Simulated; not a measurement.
# InSb: energies, forces and stress near the listed structure

Aim: see how energy, forces, stress and gap of InSb answer to moves of single atoms, swapped elements, distortions that keep the symmetry. Nothing is relaxed unless a step says so.

Method: DFT PBEsol, scalar-relativistic, plane waves, PAW.

## 1. The system as given

Symmetry: Pmmn, No. 59, orthorhombic system. The conventional cell has a = 5.920 Å, b = 5.938 Å, c = 3.222 Å, α = 90.00°, β = 90.00°, γ = 90.00°. Around In (site symmetry mm2) lie 4 Sb at 3.09 to 3.10 Å and 2 In at 3.22 Å. Sb (site symmetry mm2) has 4 In at 3.09 to 3.10 Å and 2 Sb at 3.22 Å as nearest neighbours.

Structure file:

```
In Sb
1.0
     5.92042    0.00000    0.00000
     0.00000    5.93800    0.00000
     0.00000    0.00000    3.22250
In Sb
2 2
Direct
  0.00000 0.00000 0.00881
  0.50000 0.50000 0.99119
  0.00000 0.50000 0.27700
  0.50000 0.00000 0.72300
```

The structure comes from the Materials Project (structure only).

## 2. A distortion that keeps the symmetry

The change: strain xx, yy, zz, yz, xz, xy = +2.1, +3.5, +3.6, +0.0, +0.0, +0.0 %; atoms moved by 0.25 Å root mean square, at most 0.33 Å.

File input.yaml:

```yaml
crystal:
  lattice:
    - [6.0423214478, 0.0, 0.0]
    - [0.0, 6.147378021, 0.0]
    - [0.0, 0.0, 3.3382189391]
  atoms:
    - { symbol: In, position: [0.0, 0.0, -0.0942483497] }
    - { symbol: In, position: [0.5, 0.5, 1.0942483497] }
    - { symbol: Sb, position: [0.0, 0.5, 0.2393515737] }
    - { symbol: Sb, position: [0.5, 0.0, 0.7606484263] }
basis:
  ecutwfc: 420
kpoints:
  mp_grid: { grid: [8, 8, 14] }
hamiltonian:
  xc: pbesol
scf:
  occupations: { method: gaussian, width: 0.1 }
output:
  forces: true
  stress: true
  eigenvalues: true
  populations: true
```

Log, shortened:

```text
Warning: RAYON_NUM_THREADS=1 ignored (pool sized by the plan → 1); use --threads N
[...]
Pseudopotentials: kind: paw
Pseudopotential: In, paw, valence charge 13, recommended cutoff 420 eV (normal), In.paw
Pseudopotential: Sb, paw, valence charge 15, recommended cutoff 420 eV (normal), Sb.paw
Functional definition: PBEsol
[...]
Crystal: 4 atoms, lattice volume = 123.996 Å³
Basis set: ecut = 420 eV, 2455 PW (Γ), exchange–correlation on 90×90×48 points (8 copies of the dense FFT grid, shifted against one another)
Bands: 34, of which v1, the nominal top of the filled ones, is band 28 counted from 1 (27 counted from 0)
Symmetry: 8 space group operations
Space group: Pmmn (ITA 59), of the structure as read, at distance tolerance 5.0e-5 Å
k-points: 200 of 896
[...]
SCF iter   1: F=—  HF=-23866.663121 eV  |F-HF|=—  |Δ(HF+E_count)|=         —  Δρ=2.88e-3  dr2=1.09e-2  ethr=1.77e-3  ⟨swp⟩=7.3  Hψ=28901  notcnv=0
[...]
SCF iter   7: F=-23866.653811 eV  HF=-23866.653811 eV  |F-HF|=2.13e-8  |Δ(HF+E_count)|=   1.06e-6  Δρ=5.04e-6  dr2=3.65e-8  ethr=1.79e-10  ⟨swp⟩=7.5  Hψ=35937  notcnv=0
[...]
SCF converged after 7 iterations
Free energy (F): -23866.653811 eV
[...]
E sigma→0 (E₀):  -23866.648318 eV
Entropy (-TS):   -0.010986 eV (-2.747 meV/atom)
Fermi energy:    8.397309 eV
[...]
--- Forces (eV/Å), atoms counted from 1 ---
  atom   1  In     0.00000000     0.00000000     0.08039220
  atom   2  In     0.00000000     0.00000000    -0.08039220
  atom   3  Sb     0.00000000     0.00000000    -0.03116570
  atom   4  Sb     0.00000000     0.00000000     0.03116570
[...]
--- Stress (GPa, compression-positive) ---
       -3.144695       0.000000       0.000000
        0.000000      -6.678911       0.000000
        0.000000       0.000000      -6.075246
  P = ⅓ Tr σ = -5.2996 GPa (-52.996 kbar)
--- Band table (eV; the first three rows and the last of 200) ---
[...]
--- Löwdin populations: 4 sites ---
  site symbol       q [e]
     0     In     13.0992
     1     In     13.0992
     2     Sb     14.8596
     3     Sb     14.8596
  spilling = 0.001471 (of n_electrons = 56.000000)
```

Run time: 32 s. Hardware: 1 thread of an x86-64 CPU, shared host; peak memory 0.82 GiB.

Site by site:

```csv
atom,Löwdin electrons
In1,13.10
In2,13.10
Sb3,14.86
Sb4,14.86
```

## 3. A change within the space group

Against the listed cell: strain xx, yy, zz, yz, xz, xy = -0.1, +3.9, -7.1, +0.0, +0.0, +0.0 %; atoms moved by 0.15 Å root mean square, at most 0.21 Å.

File input.yaml:

```yaml
crystal:
  lattice:
    - [5.9158612766, 0.0, 0.0]
    - [0.0, 6.1688142155, 0.0]
    - [0.0, 0.0, 2.993862696]
  atoms:
    - { symbol: In, position: [0.0, 0.0, 0.0746266568] }
    - { symbol: In, position: [0.5, 0.5, 0.9253733432] }
    - { symbol: Sb, position: [0.0, 0.5, 0.276053043] }
    - { symbol: Sb, position: [0.5, 0.0, 0.723946957] }
basis:
  ecutwfc: 420
kpoints:
  mp_grid: { grid: [8, 8, 14] }
hamiltonian:
  xc: pbesol
scf:
  occupations: { method: gaussian, width: 0.1 }
output:
  forces: true
  stress: true
  eigenvalues: true
  populations: true
```

Log, shortened:

```text
Warning: RAYON_NUM_THREADS=1 ignored (pool sized by the plan → 1); use --threads N
[...]
[... 4 set-up lines as earlier in the session ...]
[...]
Crystal: 4 atoms, lattice volume = 109.258 Å³
Basis set: ecut = 420 eV, 2105 PW (Γ), exchange–correlation on 80×90×48 points (8 copies of the dense FFT grid, shifted against one another)
Bands: 34, of which v1, the nominal top of the filled ones, is band 28 counted from 1 (27 counted from 0)
[... 1 set-up line as earlier in the session ...]
Space group: Pmmn (ITA 59), of the structure as read, at distance tolerance 4.8e-5 Å
k-points: 200 of 896
[...]
SCF iter   1: F=—  HF=-23866.886652 eV  |F-HF|=—  |Δ(HF+E_count)|=         —  Δρ=3.00e-3  dr2=7.75e-3  ethr=1.77e-3  ⟨swp⟩=7.1  Hψ=29473  notcnv=0
[...]
SCF converged after 7 iterations
Free energy (F): -23866.878328 eV
[...]
E sigma→0 (E₀):  -23866.874736 eV
Entropy (-TS):   -0.007184 eV (-1.796 meV/atom)
Fermi energy:    10.202811 eV
[...]
--- Forces (eV/Å), atoms counted from 1 ---
  atom   1  In     0.00000000    -0.00000000     0.01441938
  atom   2  In    -0.00000000     0.00000000    -0.01441938
  atom   3  Sb     0.00000000     0.00000000    -0.20347744
  atom   4  Sb    -0.00000000    -0.00000000     0.20347744
[...]
--- Stress (GPa, compression-positive) ---
       -2.093289       0.000000      -0.000000
        0.000000      -3.136719      -0.000000
       -0.000000      -0.000000       4.273563
  P = ⅓ Tr σ = -0.3188 GPa (-3.188 kbar)
--- Band table (eV; the first three rows and the last of 200) ---
[...]
--- Löwdin populations: 4 sites ---
  site symbol       q [e]
     0     In     13.1167
     1     In     13.1167
     2     Sb     14.8308
     3     Sb     14.8308
  spilling = 0.001874 (of n_electrons = 56.000000)
```

It took 27 s on 1 thread of an x86-64 CPU, shared host; peak memory 0.78 GiB.

Site by site:

```csv
atom,Löwdin electrons
In1,13.12
In2,13.12
Sb3,14.83
Sb4,14.83
```

## 4. A single atom displaced

What differs from the listed cell: atom 1 (In) moved by 0.15 Å.

File input.yaml:

```yaml
crystal:
  lattice:
    - [5.92042, 0.0, 0.0]
    - [0.0, 5.938004, 0.0]
    - [0.0, 0.0, 3.222499]
  atoms:
    - { symbol: In, position: [0.0, 0.0252610136, 0.008805] }
    - { symbol: In, position: [0.5, 0.5, 0.991195] }
    - { symbol: Sb, position: [0.0, 0.5, 0.276997] }
    - { symbol: Sb, position: [0.5, 0.0, 0.723003] }
basis:
  ecutwfc: 420
kpoints:
  mp_grid: { grid: [6, 6, 12] }
hamiltonian:
  xc: pbesol
scf:
  occupations: { method: gaussian, width: 0.1 }
output:
  forces: true
  stress: true
  eigenvalues: true
  populations: true
```

Log, shortened:

```text
Warning: RAYON_NUM_THREADS=1 ignored (pool sized by the plan → 1); use --threads N
[...]
[... 4 set-up lines as earlier in the session ...]
[...]
Crystal: 4 atoms, lattice volume = 113.288 Å³
Basis set: ecut = 420 eV, 2203 PW (Γ), exchange–correlation on 80×80×48 points (8 copies of the dense FFT grid, shifted against one another)
Bands: 34, of which v1, the nominal top of the filled ones, is band 28 counted from 1 (27 counted from 0)
Symmetry: 2 space group operations
Space group: Pm (ITA 6), of the structure as read, at distance tolerance 4.8e-5 Å
k-points: 152 of 432 (time reversal used)
[...]
SCF converged after 7 iterations
Free energy (F): -23866.961791 eV
[...]
E sigma→0 (E₀):  -23866.958080 eV
Entropy (-TS):   -0.007422 eV (-1.855 meV/atom)
Fermi energy:    9.713404 eV
[...]
--- Forces (eV/Å), atoms counted from 1 ---
  atom   1  In     0.00000000    -0.39097957    -0.05242205
  atom   2  In     0.00000000     0.02321790     0.00116493
  atom   3  Sb     0.00000000     0.40614584    -0.06163441
  atom   4  Sb     0.00000000    -0.03838321     0.11289151
[...]
--- Stress (GPa, compression-positive) ---
       -3.372099       0.000000       0.000000
        0.000000      -2.620832       0.422567
        0.000000       0.422567      -1.686259
  P = ⅓ Tr σ = -2.5597 GPa (-25.597 kbar)
--- Band table (eV; the first three rows and the last of 152) ---
[...]
--- Löwdin populations: 4 sites ---
  site symbol       q [e]
     0     In     13.1058
     1     In     13.1075
     2     Sb     14.8448
     3     Sb     14.8461
  spilling = 0.001710 (of n_electrons = 56.000000)
```

Run time: 34 s. Hardware: 1 thread of an x86-64 CPU, shared host; peak memory 0.69 GiB.

By site:

```csv
atom,Löwdin electrons
In1,13.11
In2,13.11
Sb3,14.84
Sb4,14.85
```

## 5. One element swapped, cell strained: Sb → P, first probe

What differs from the listed cell: P takes all sites of Sb, and lengths are scaled by 0.932 as a first guess of the size; strain xx, yy, zz, yz, xz, xy = -3.8, +7.0, +3.4, +0.0, +0.0, +0.0 %; atoms moved by 0.06 Å root mean square, at most 0.07 Å.

File input.yaml:

```yaml
crystal:
  lattice:
    - [5.3055169197, 0.0, 0.0]
    - [0.0, 5.9167687679, 0.0]
    - [0.0, 0.0, 3.1050832237]
  atoms:
    - { symbol: In, position: [0.0, 0.0, -0.014198597] }
    - { symbol: In, position: [0.5, 0.5, 1.014198597] }
    - { symbol: P, position: [0.0, 0.5, 0.2898101017] }
    - { symbol: P, position: [0.5, 0.0, 0.7101898983] }
basis:
  ecutwfc: 420
kpoints:
  mp_grid: { grid: [4, 4, 6] }
hamiltonian:
  xc: pbesol
scf:
  occupations: { method: gaussian, width: 0.1 }
output:
  forces: true
  stress: true
  eigenvalues: true
```

Log, shortened:

```text
[...]
SCF converged after 6 iterations
Free energy (F): -12529.477191 eV
[...]
E sigma→0 (E₀):  -12529.474854 eV
Entropy (-TS):   -0.004673 eV (-1.168 meV/atom)
Fermi energy:    7.727695 eV
[...]
--- Forces (eV/Å), atoms counted from 1 ---
  atom   1  In     0.00000000    -0.00000000     0.06043112
  atom   2  In     0.00000000     0.00000000    -0.06043112
  atom   3  P      0.00000000     0.00000000    -0.31524683
  atom   4  P      0.00000000     0.00000000     0.31524683
[...]
--- Stress (GPa, compression-positive) ---
       -3.878996       0.000000      -0.000000
        0.000000     -11.121892      -0.000000
       -0.000000      -0.000000      -9.773285
  P = ⅓ Tr σ = -8.2581 GPa (-82.581 kbar)
--- Band table (eV; the first three rows and the last of 36) ---
  k-point 0: bands = ["-6.9730", "-6.9342", "-6.7899", "-6.6448", "-6.6141", "-6.5258", "-6.5204", "-6.5185", "-6.5078", "-6.5024", "-3.8471", "-2.0324", "2.8066", "3.2316", "3.2607", "4.3199", "5.1738", "6.2365", "9.9383", "10.3312", "11.6768", "13.1926"]
[...]
```

Wall time 2.7 s (1 thread of an x86-64 CPU, shared host); peak memory 0.4 GiB.

## 6. Substitution of an element, cell strained: Sb → P

Edit input.yaml of step 5 so:

```diff
@@ -13,3 +13,3 @@
 kpoints:
-  mp_grid: { grid: [4, 4, 6] }
+  mp_grid: { grid: [8, 8, 14] }
 hamiltonian:
```

Log, shortened:

```text
Warning: RAYON_NUM_THREADS=1 ignored (pool sized by the plan → 1); use --threads N
[...]
[... 2 set-up lines as earlier in the session ...]
Pseudopotential: P, paw, valence charge 5, recommended cutoff 420 eV (normal), P.paw
[... 1 set-up line as earlier in the session ...]
[...]
Crystal: 4 atoms, lattice volume = 97.473 Å³
Basis set: ecut = 420 eV, 1901 PW (Γ), exchange–correlation on 72×80×48 points (8 copies of the dense FFT grid, shifted against one another)
Bands: 22, of which v1, the nominal top of the filled ones, is band 18 counted from 1 (17 counted from 0)
[... 1 set-up line as earlier in the session ...]
Space group: Pmmn (ITA 59), of the structure as read, at distance tolerance 4.6e-5 Å
k-points: 200 of 896
[...]
SCF iter   1: F=—  HF=-12529.566310 eV  |F-HF|=—  |Δ(HF+E_count)|=         —  Δρ=4.84e-3  dr2=3.85e-2  ethr=1.77e-3  ⟨swp⟩=6.8  Hψ=22583  notcnv=0
[...]
SCF iter   7: F=-12529.550856 eV  HF=-12529.550856 eV  |F-HF|=7.36e-9  |Δ(HF+E_count)|=   3.76e-7  Δρ=3.22e-6  dr2=1.17e-8  ethr=2.78e-10  ⟨swp⟩=6.3  Hψ=23304  notcnv=0
[...]
SCF converged after 7 iterations
Free energy (F): -12529.550856 eV
[...]
E sigma→0 (E₀):  -12529.545194 eV
Entropy (-TS):   -0.011322 eV (-2.831 meV/atom)
Fermi energy:    7.558835 eV
[...]
--- Forces (eV/Å), atoms counted from 1 ---
  atom   1  In     0.00000000    -0.00000000     0.12337427
  atom   2  In     0.00000000     0.00000000    -0.12337427
  atom   3  P      0.00000000    -0.00000000    -0.32633003
  atom   4  P      0.00000000     0.00000000     0.32633003
[...]
--- Stress (GPa, compression-positive) ---
       -7.418714       0.000000      -0.000000
        0.000000     -11.914386      -0.000000
       -0.000000      -0.000000      -7.360721
  P = ⅓ Tr σ = -8.8979 GPa (-88.979 kbar)
--- Band table (eV; the first three rows and the last of 200) ---
[... band rows left out ...]
[...]
```

Wall time 15 s (1 thread of an x86-64 CPU, shared host); peak memory 0.64 GiB.

## 7. Summary of results

```
step                                               case  energy (meV/atom)  pressure (GPa)  largest force (eV/Å)  gap on the mesh (eV)
   2               a distortion that keeps the symmetry               +0.0            -5.3                  0.08                  0.00
   3                    a change within the space group              -56.6            -0.3                  0.20                  0.00
   4                            a single atom displaced             -77.4*            -2.6                  0.41                  0.00
   6  substitution of an element, cell strained: Sb → P                n/a            -8.9                  0.33                  0.00
```

Energies are counted from step 2, with the smearing taken to zero; a star marks another k mesh, which can shift energies by itself, so starred rows don't rank against the others. Other atoms or functionals have another zero of energy (n/a). A gap of 0.00 means none on the mesh at this level.

Among the distorted cells of the listed formula and level the largest force, 0.41 eV/Å, acts on Sb3 in step 4. The distorted cells of the listed formula and level show no gap on the mesh. Spin-orbit coupling is left out for Sb.
